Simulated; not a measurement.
# CoPtO2: one candidate structure, part 2 of 3

Aim: relax CoPtO2 from this start, structure listed in a database for this formula (P1, No. 1), and see where it ends.

DFT PBE, scalar-relativistic, plane waves, PAW.

### Step 4. A loose first relaxation

The input, input.yaml:

```yaml
crystal:
  lattice:
    - [1.4259305428, 0.8232613827, 5.9597122525]
    - [-1.4259305428, 0.8232613827, 5.9597122525]
    - [0.0, -1.6465227655, 5.9597122525]
  atoms:
    - { symbol: Co, position: [0.5, 0.5, 0.5] }
    - { symbol: Pt, position: [0.0, 0.0, 0.0] }
    - { symbol: O, position: [0.1122664468, 0.1122664468, 0.1122664468] }
    - { symbol: O, position: [0.8877335532, 0.8877335532, 0.8877335532] }
basis:
  ecutwfc: 420
kpoints:
  mp_grid: { grid: [6, 6, 6] }
hamiltonian:
  xc: pbe
scf:
  occupations: { method: gaussian, width: 0.1 }
  lower_state_search: "off"
output:
  forces: true
  stress: true
  eigenvalues: true
relax:
  adjacent_minimum: "off"
  f_tol: 0.04
  max_steps: 70
  cell: { stress_tol: 0.4 }
```

On the command line:

```sh
> dft run input.yaml --threads 4 --pin off --max-ram 10240MiB --backend cpu --events-out ev --progress --plain --runs-dir out
```

The program printed:

```text
Warning: RAYON_NUM_THREADS=4 ignored (pool sized by the plan → 4); use --threads N
basis.fft_grid_basis auto: the FFT boxes are laid along the combinations [[1, 0, -1], [0, 1, -1], [0, 0, 1]] of the cell's own vectors, 2.852, 2.852 and 6.183 Å long. The dense box has 20×20×45 points. Along the cell's own vectors, as sized, it would have 45×45×45, 5.06 times as many. Of the 12 symmetry operations that the crystal satisfies within crystal.symmetry.tolerance (time reversal apart; of a slab, those that keep its plane) the dense box along the cell's own vectors carries 12, and the one as laid loses 8 of those. basis.fft_grid_basis: typed keeps the cell's own vectors: state it where this run's energies or levels are differenced outside the engine with another run's, or held beside a run that keeps those vectors.
Engine: dft, x86_64-unknown-linux-gnu
Pseudopotentials: kind: paw
Pseudopotential: Co, paw, valence charge 17, recommended cutoff 420 eV (normal), Co.paw
Pseudopotential: Pt, paw, valence charge 18, recommended cutoff 420 eV (normal), Pt.paw
Pseudopotential: O, paw, valence charge 6, recommended cutoff 420 eV (normal), O.paw
Functional definition: PBE
  parameter kappa = 0.804
  parameter beta = 0.06672455060314922
  exchange = pbe_x(kappa = kappa, mu = beta*pi^2/3)
  correlation = pbe_c(beta = beta)
Crystal: 4 atoms, lattice volume = 41.977 Å³
Basis set: ecut = 420 eV, 829 PW (Γ), FFT grids on a1−a3, a2−a3, a3, exchange–correlation on 40×40×90 points (8 copies of the dense FFT grid, shifted against one another)
Bands: 29, of which v1, the nominal top of the filled ones, is band 24 counted from 1 (23 counted from 0)
Symmetry: 12 space group operations
Space group: R-3m (ITA 166), of the structure as read, at distance tolerance 3.5e-5 Å
k-points: 32 of 216
Non-local potential: Co, projectors of the file, l = 0: 3, l = 1: 2, l = 2: 3, l = 3: 1
Non-local potential: Pt, projectors of the file, l = 0: 3, l = 1: 2, l = 2: 2, l = 3: 1
Non-local potential: O, projectors of the file, l = 0: 2, l = 1: 2, l = 2: 1
PAW form: soft (Blöchl's): semilocal exchange-correlation on the pseudo side does not see the compensation charge
PAW one-centre angular grid: Co, 590 points (default); XC on 64 Gauss nodes
PAW one-centre angular grid: Pt, 590 points (default); XC on 64 Gauss nodes
PAW one-centre angular grid: O, 110 points (default); XC on 64 Gauss nodes
Initial density: superposition of atomic densities (neutral atoms: chi_scale 0, normalization atom), corrected by the library's trained network
Initial wavefunctions: pseudopotential atomic-orbital guess
Functional: x = pbe(κ = 0.804, μ = 0.2195149727645171), c = pbe(β = 0.06672455060314922)
SCF iter   1: F=—  HF=-18782.533844 eV  |F-HF|=—  |Δ(HF+E_count)|=         —  Δρ=5.75e-3  dr2=6.13e-3  ethr=1.77e-3  ⟨swp⟩=6.0  Hψ=3640  notcnv=0
preconditioner: auto → none  [insulator: Δε(μ)=0.172 eV  Ē_g=10.603 eV  σ=0.100 eV  W_gap=0.64  n_scr=16 (ndim 8)  ℏωp=31.9 eV  f_vac=0.005  D(μ)=0.89/eV (n_scr^D=2)  ε∞_Penn≈10.1]
SCF iter   2: F=—  HF=-18782.533471 eV  |F-HF|=—  |Δ(HF+E_count)|=   3.73e-4  Δρ=2.17e-3  dr2=8.34e-4  ethr=1.31e-5  ⟨swp⟩=2.0  Hψ=1586  notcnv=0
SCF iter   3: F=—  HF=-18782.533530 eV  |F-HF|=—  |Δ(HF+E_count)|=   5.83e-5  Δρ=2.83e-4  dr2=1.06e-5  ethr=1.77e-6  ⟨swp⟩=2.8  Hψ=1656  notcnv=0
SCF iter   4: F=—  HF=-18782.533481 eV  |F-HF|=—  |Δ(HF+E_count)|=   4.85e-5  Δρ=8.08e-5  dr2=9.33e-7  ethr=2.26e-8  ⟨swp⟩=2.0  Hψ=1605  notcnv=0
SCF iter   5: F=—  HF=-18782.533482 eV  |F-HF|=—  |Δ(HF+E_count)|=   1.15e-6  Δρ=2.61e-5  dr2=1.77e-7  ethr=1.98e-9  ⟨swp⟩=2.0  Hψ=1612  notcnv=0
SCF iter   6: F=-18782.533482 eV  HF=-18782.533482 eV  |F-HF|=1.47e-9  |Δ(HF+E_count)|=   9.18e-9  Δρ=3.21e-6  dr2=2.66e-9  ethr=2.13e-10  ⟨swp⟩=7.0  Hψ=3604  notcnv=0
SCF 1 converged in 6 iterations: F = -18782.533482 eV  dr2 = 2.66e-9
relax step   1: F+E_penalty+E_count = -18782.53348227 eV  Δ(F+E_penalty+E_count) = +0.000e0 eV  max|allowed force component| = 7.140e-4 eV/Å  Δτ_max = 0.0000 Å  P = +0.003 GPa  Ω = 41.977 Å³  (6 SCF iters, dr2 threshold 1.00e-7 eV, accepted)
Initial density: handed on by an earlier stage of this run
Initial wavefunctions: pseudopotential atomic-orbital guess (no wavefunctions were taken with the density)
iter 1 solved again at ethr=6.34e-8 eV; its pass at ethr=3.10e-3 eV (dr2=2.98e-5 eV) is discarded
SCF iter   1: F=—  HF=-18782.533539 eV  |F-HF|=—  |Δ(HF+E_count)|=         —  Δρ=5.77e-6  dr2=3.69e-9  ethr=6.34e-8  ⟨swp⟩=3.5  Hψ=5994  notcnv=0
eigensolver tolerance schedule: the retry pair's looser diagonalisation over-reported the residual by 8081.57 of it (diagonalisation noise at 0.20 of the residual, at the tolerance the schedule requests for it); recorded, not acted on — ethr = c·dr2/N_el stays at c = 1.0e-1
preconditioner: auto → none  [insulator: Δε(μ)=0.140 eV  Ē_g=10.604 eV  σ=0.100 eV  W_gap=0.60  n_scr=16 (ndim 8)  ℏωp=31.9 eV  f_vac=0.005  D(μ)=0.95/eV (n_scr^D=2)  ε∞_Penn≈10.1]
SCF iter   2: F=—  HF=-18782.533482 eV  |F-HF|=—  |Δ(HF+E_count)|=   5.65e-5  Δρ=2.93e-6  dr2=1.41e-9  ethr=7.85e-12  ⟨swp⟩=3.0  Hψ=2286  notcnv=0
iter 3 did not close the SCF: its close was put off for the readings that it lacked (scf_convergence_deferred on its scf_iter line)
SCF iter   3: F=-18782.533482 eV  HF=-18782.533482 eV  |F-HF|=1.46e-11  |Δ(HF+E_count)|=  2.04e-10  Δρ=1.73e-6  dr2=4.67e-10  ethr=3.01e-12  ⟨swp⟩=1.0  Hψ=928  notcnv=0
iter 4 did not close the SCF: its close was put off for the readings that it lacked (scf_convergence_deferred on its scf_iter line)
SCF iter   4: F=-18782.533482 eV  HF=-18782.533482 eV  |F-HF|=1.46e-11  |Δ(HF+E_count)|=  1.96e-10  Δρ=2.82e-7  dr2=2.19e-11  ethr=1.00e-12  ⟨swp⟩=1.1  Hψ=954  notcnv=0
iter 5 did not close the SCF: its close was put off for the readings that it lacked (scf_convergence_deferred on its scf_iter line)
SCF iter   5: F=-18782.533482 eV  HF=-18782.533482 eV  |F-HF|=3.64e-12  |Δ(HF+E_count)|=  3.64e-12  Δρ=3.68e-8  dr2=1.73e-13  ethr=1.00e-12  ⟨swp⟩=1.0  Hψ=928  notcnv=0
iter 6 did not close the SCF: its close was put off for the readings that it lacked (scf_convergence_deferred on its scf_iter line)
SCF iter   6: F=-18782.533482 eV  HF=-18782.533482 eV  |F-HF|=3.64e-12  |Δ(HF+E_count)|=    0.00e0  Δρ=1.93e-8  dr2=5.70e-14  ethr=1.00e-12  ⟨swp⟩=1.0  Hψ=928  notcnv=0
SCF iter   7: F=-18782.533482 eV  HF=-18782.533482 eV  |F-HF|=7.28e-12  |Δ(HF+E_count)|=  3.64e-12  Δρ=3.71e-9  dr2=2.16e-15  ethr=1.00e-12  ⟨swp⟩=1.0  Hψ=1984  notcnv=0
SCF 2 converged in 7 iterations: F = -18782.533482 eV  dr2 = 2.16e-15
relax step   2: F+E_penalty+E_count = -18782.53348227 eV  Δ(F+E_penalty+E_count) = -1.513e-9 eV  max|allowed force component| = 6.965e-4 eV/Å  Δτ_max = 0.0000 Å  P = +0.003 GPa  Ω = 41.977 Å³  stress off target by 8.10e-3 GPa  SCF on the basis re-selected at this cell (its energy is not comparable with the rows above)  (7 SCF iters)
basis re-selected at this cell: Δ(F+E_penalty+E_count) = -1.513e-9 eV, ΔP = +0.000 GPa vs the last step (what re-selecting the basis moved, of the pressure what is left beyond the Pulay correction that the steps carried, after the strain that the cell walked since its last selection, with what the two solves' SCF thresholds leave and, on support functions, any second-order correction that the steps lacked; it is no measure of the basis error at this ecutwfc). This SCF's stress stands 8.10e-3 GPa from its target on what of the cell is left free (relax.cell.stress_tol is 4.00e-1 GPa) and its largest allowed force component is 6.96e-4 eV/Å (relax.f_tol is 4.00e-2 eV/Å): within both
SCF converged after 7 iterations
Free energy (F): -18782.533482 eV
Harris-Foulkes:  -18782.533482 eV  (|F-HF|=7.28e-12)
Internal energy: -18782.528747 eV  (E = F + TS)
E sigma→0 (E₀):  -18782.531115 eV
Entropy (-TS):   -0.004735 eV (-1.184 meV/atom)
Fermi energy:    16.083408 eV
--- Per-component energies (eV) ---
  E_band       = -494.161074
  E_kinetic    = 1436.267453
  E_local      = -5747.714272  (includes V_loc(G=0)·N_el)
  E_nonlocal   = 751.824302
  E_hartree    = 2300.948096
  E_xc         = -565.829957
  E_vxc        = -693.146428  (∫ρ·V_xc dr)
  E_paw        = -11282.879545  (= ΣΔE_a)
  E_vpaw       = -843.293340  (= ΣTr[D̂ρ^β])
  E_aug_tail   = 0.005021  (compensation charges beyond the density's cutoff)
  E_ewald      = -5675.149844
  E_smearing   = -0.004735  (= −TS)
  E_closure    = 0.000000  (closes the sum)
  Σ components = -18782.533482   (vs F -18782.533482, Δ=0.00e0)
--- Forces (eV/Å), atoms counted from 1 ---
  atom   1  Co     0.00000000     0.00000000     0.00000000
  atom   2  Pt     0.00000000     0.00000000     0.00000000
  atom   3  O      0.00000000    -0.00000000     0.00069650
  atom   4  O      0.00000000     0.00000000    -0.00069650
  max |Σ_I F_I| component: 1.08e-19 eV/Å
--- Stress (GPa, compression-positive) ---
       -0.000020       0.000000       0.000000
        0.000000      -0.000020      -0.000000
        0.000000      -0.000000       0.008098
  P = ⅓ Tr σ = 0.0027 GPa (0.027 kbar)
--- Band table (eV; the first three rows and the last of 32) ---
  k-point 0: bands = ["-82.5637", "-79.6169", "-42.9032", "-42.9032", "-42.8632", "-37.1841", "-36.4493", "-36.4493", "-5.4072", "-3.5358", "6.5591", "9.2201", "9.6267", "9.6267", "11.5530", "12.7540", "12.7540", "13.0021", "13.0021", "14.1589", "14.1589", "14.4792", "14.4792", "14.5836", "17.8703", "17.8703", "18.7505", "21.5436", "24.8402"]
  k-point 1: bands = ["-82.5602", "-79.6152", "-42.9204", "-42.9073", "-42.8605", "-37.1764", "-36.5144", "-36.4655", "-5.1084", "-3.5160", "6.9309", "8.9676", "9.7670", "9.8718", "11.4776", "12.0157", "12.0803", "12.7453", "13.6474", "13.7151", "14.1979", "14.4724", "14.7671", "14.9224", "17.3735", "17.6470", "19.1177", "22.9490", "25.5563"]
  k-point 2: bands = ["-82.5532", "-79.6120", "-42.9549", "-42.9155", "-42.8551", "-37.1610", "-36.6431", "-36.4979", "-4.4164", "-3.5173", "7.6405", "8.2774", "9.4176", "10.0643", "10.8469", "11.2121", "11.2444", "13.4856", "13.8361", "14.2827", "14.7204", "15.0446", "15.1283", "15.1957", "16.9713", "17.3641", "19.3278", "25.1635", "25.9894"]
  k-point 31: bands = ["-82.5637", "-79.6168", "-42.9032", "-42.9032", "-42.8631", "-37.1841", "-36.4493", "-36.4493", "-5.1692", "-3.9090", "8.1658", "8.8913", "9.5803", "9.7678", "9.7678", "12.0829", "12.0829", "13.0112", "13.0112", "14.2414", "14.2414", "15.1903", "15.3193", "15.3193", "17.4481", "17.4481", "20.0103", "20.4978", "24.6565"]
--- Relaxed structure (1 steps of the walk, 1 accepted, 1 SCFs on fresh bases) ---
  F+E_penalty+E_count = -18782.53348227 eV   max|allowed force component| = 6.965e-4 eV/Å   (the final SCF, on the basis selected at the relaxed cell)
  cell:  # Å, volume = 41.9771 Å³
    - [1.4259305428017706, 0.8232613827156444, 5.959712252502302]
    - [-1.4259305428017706, 0.8232613827156444, 5.959712252502302]
    - [0.0, -1.6465227654812888, 5.959712252495396]
  atoms:
    - { symbol: Co, position: [0.5, 0.5, 0.5] }
    - { symbol: Pt, position: [0.0, 0.0, 0.0] }
    - { symbol: O, position: [0.1122664468, 0.1122664468, 0.11226644680000002] }
    - { symbol: O, position: [0.8877335532000001, 0.8877335532000001, 0.8877335531999999] }
```

Wall time 1.8 s (4 threads of AMD EPYC 7R43 (Zen 3), shared host); peak memory 0.43 GiB.

Relaxation path:

```csv
step,E - E(step 1) (eV/cell),largest force component (eV/Å),pressure (GPa),volume (Å³)
1,0.0000,0.0007,0.00,41.98
2,0.0000,0.0007,0.00,41.98
```

Step 1 is the start. Step 2 repeats the geometry before it on a plane-wave basis chosen anew for that cell, so its energy need not be comparable with the rows above.

Lengths and angles in the start's conventional setting:

|  | before | after | change |
| --- | --- | --- | --- |
| a (Å) | 2.852 | 2.852 | 0.0 % |
| b (Å) | 2.852 | 2.852 | 0.0 % |
| c (Å) | 17.879 | 17.879 | 0.0 % |
| volume (Å³/atom) | 10.49 | 10.49 | 0.0 % |
| shortest distance (Å) | 1.912 | 1.912 | 0.0 % |
| space group (0.01 Å) | R-3m | R-3m | same |

Forces and stress were held to the start's 12 operations: a distortion of lower symmetry was not tested.

(Part 2 of 3 ends here.)
